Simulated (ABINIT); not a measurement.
# Si: equation of state with PBE+D3

Si:

```xyz
2
Lattice="0.0000 2.7219 2.7219 2.7219 0.0000 2.7219 2.7219 2.7219 0.0000" Properties=species:S:1:pos:R:3 pbc="T T T"
Si    2.7219    2.7219    2.7219
Si    4.0828    4.0828    4.0828
```

| Quantity | Value |
| --- | --- |
| Program | ABINIT 10.8.3 (patched build) |
| Task | equation of state |
| Functional | PBE |
| Dispersion | D3 |
| Potentials or basis | JTH PAW PBE v2.0 |
| Cutoff | 408 eV |
| k mesh | 8 × 8 × 8 |
| Occupations | fermi-dirac, width 0.05 eV |
| Spin | no spin polarisation |

| Item | Value |
| --- | --- |
| Equilibrium volume | 20.27 Å³/atom |
| Bulk modulus | 89 GPa |
| Pressure derivative of the bulk modulus | 4.8 |

Energy against volume, from the lowest point:
```tsv
volume (Å³/atom)	energy (meV/atom)
18.955	26.58
19.358	12.18
19.761	3.51
20.165	0.00
20.568	1.10
20.971	6.27
21.375	15.06
```

Wall time 29 s on 1 thread of Intel(R) Xeon(R) 6975P-C (Granite Rapids), with other jobs on the host, peak memory 0.12 GiB.

